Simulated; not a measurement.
# Au2S: from a guess to a relaxed structure

Aim: relax a trial structure of Au2S and see where it ends.

Program: an electronic-structure code. Level of theory: DFT PBE, scalar-relativistic, plane waves, PAW. These are calculated values, not measurements.

## (1) The starting structure

Symmetry: R3m, No. 160, trigonal system. The conventional cell has a = 3.163 Å, b = 3.163 Å, c = 19.314 Å, α = 90.00°, β = 90.00°, γ = 120.00°. Around S (site symmetry 3m) lie 6 Au at 2.39 Å. Au (site symmetry 3m) has 3 S at 2.39 Å as nearest neighbours.

Coordinates:

```
CELL_PARAMETERS angstrom
1.58131 0.91297 6.43797
-1.58131 0.91297 6.43797
0.00000 -1.82594 6.43797
ATOMIC_POSITIONS crystal
S 0.99978 0.99978 0.99978
Au 0.41293 0.41293 0.41293
Au 0.25330 0.25330 0.25330
```

Recipe of the guess: species swapped into a database cell of MoS2 (R3m, No. 160), with S on the Mo sites and Au on the S sites. The dimensions are guesses.

## (2) Probe: one point on a coarse mesh

input.yaml reads:

```yaml
crystal:
  lattice:
    - [1.5813129, 0.91297143, 6.43797001]
    - [-1.5813129, 0.91297143, 6.43797001]
    - [0.0, -1.82594286, 6.43797001]
  atoms:
    - { symbol: S, position: [0.99977505, 0.99977505, 0.99977505] }
    - { symbol: Au, position: [0.41293022, 0.41293022, 0.41293022] }
    - { symbol: Au, position: [0.25329575, 0.25329575, 0.25329575] }
basis:
  ecutwfc: 420
kpoints:
  mp_grid: { grid: [6, 6, 6] }
hamiltonian:
  xc: pbe
scf:
  occupations: { method: gaussian, width: 0.1 }
  lower_state_search: "off"
output:
  forces: true
  stress: true
  eigenvalues: true
```

The run is started by

```bash
$ dft run input.yaml --threads 1 --pin off --max-ram 2560MiB --backend cpu --events-out ev --progress --plain --runs-dir out
```

What it wrote (excerpt; [...] marks lines left out):

```text
[...]
SCF converged after 8 iterations
Free energy (F): -27197.456986 eV
[...]
E sigma→0 (E₀):  -27197.451273 eV
Entropy (-TS):   -0.011425 eV (-3.808 meV/atom)
Fermi energy:    15.452657 eV
[...]
--- Forces (eV/Å), atoms counted from 1 ---
  atom   1  S      0.00000000    -0.00000000     0.02303821
  atom   2  Au    -0.00000000    -0.00000000     3.91264658
  atom   3  Au     0.00000000     0.00000000    -3.93566392
[...]
--- Stress (GPa, compression-positive) ---
       24.198605      -0.000000      -0.000000
       -0.000000      24.198605      -0.000000
       -0.000000      -0.000000      25.919779
  P = ⅓ Tr σ = 24.7723 GPa (247.723 kbar)
--- Band table (eV; the first three rows and the last of 32) ---
  k-point 0: bands = ["-90.7249", "-90.6977", "-42.2126", "-42.1841", "-42.1841", "-42.1695", "-42.1566", "-42.1566", "-1.5042", "5.9678", "8.7919", "8.9662", "8.9662", "10.1220", "10.1220", "10.5628", "10.5628", "11.1076", "11.2792", "11.2792", "11.7563", "15.8741", "15.8741", "17.2710", [...]
[...]
```

It took 2 s on 1 thread of INTEL XEON PLATINUM 8581C at 2.10GHz (Emerald Rapids), shared host; peak memory 0.41 GiB.

Read-out: pressure 24.8 GPa, largest force 3.94 eV/Å, gap on this mesh none (metal). A guess like this is first relaxed loosely on the coarse mesh.

## (3) Spin check on a coarse mesh

Changes to input.yaml since step 2:

```diff
@@ -7,4 +7,4 @@
     - { symbol: S, position: [0.99977505, 0.99977505, 0.99977505] }
-    - { symbol: Au, position: [0.41293022, 0.41293022, 0.41293022] }
-    - { symbol: Au, position: [0.25329575, 0.25329575, 0.25329575] }
+    - { symbol: Au, position: [0.41293022, 0.41293022, 0.41293022], spin: 1.0 }
+    - { symbol: Au, position: [0.25329575, 0.25329575, 0.25329575], spin: 1.0 }
 basis:
@@ -22 +22,4 @@
   eigenvalues: true
+  populations: true
+magnetization:
+  spin_polarized: true
```

The run is started by

```bash
$ dft run input.yaml --threads 1 --pin off --max-ram 2560MiB --backend cpu --events-out ev --progress --plain --runs-dir out
```

What it wrote (excerpt; [...] marks lines left out):

```text
[...]
SCF converged after 15 iterations
Magnetization: -0.0000 μB (22.0000 up, 22.0000 down)
Absolute magnetization: 0.0000 μB (∫|ρ↑−ρ↓|, with the PAW one-centre terms)
Spin contamination: 0.0000 ħ² per cell (⟨S²⟩ above its minimum at these occupations)
[...]
--- Stress (GPa, compression-positive) ---
       24.198611      -0.000000      -0.000000
       -0.000000      24.198611      -0.000000
       -0.000000      -0.000000      25.919772
  P = ⅓ Tr σ = 24.7723 GPa (247.723 kbar)
--- Band table (eV; the first three rows and the last of 64) ---
[...]
--- Löwdin populations: 3 sites ---
  site symbol       q [e]    m [muB]
     0      S      6.4440    -0.0000
     1     Au     18.5675    -0.0000
     2     Au     18.5569    -0.0000
  spilling = 0.009809 (of n_electrons = 44.000000)
```

Wall time 7.3 s (1 thread of INTEL XEON PLATINUM 8581C at 2.10GHz (Emerald Rapids), shared host); peak memory 0.45 GiB.

Per atom:

```tsv
atom	Löwdin electrons
S1	6.44
Au2	18.57
Au3	18.56
```

The Löwdin counts miss 0.43 of the 44 electrons, which the atomic orbitals do not span, so they are no charges.

The same cell is solved with trial moments on Au. The largest site moment that stays is 0.00 μB and the cell's total 0.00 μB. The workflow keeps spin only above 0.25 μB on a site, so the next run goes without spin.

(Part 1 of 4 ends here.)
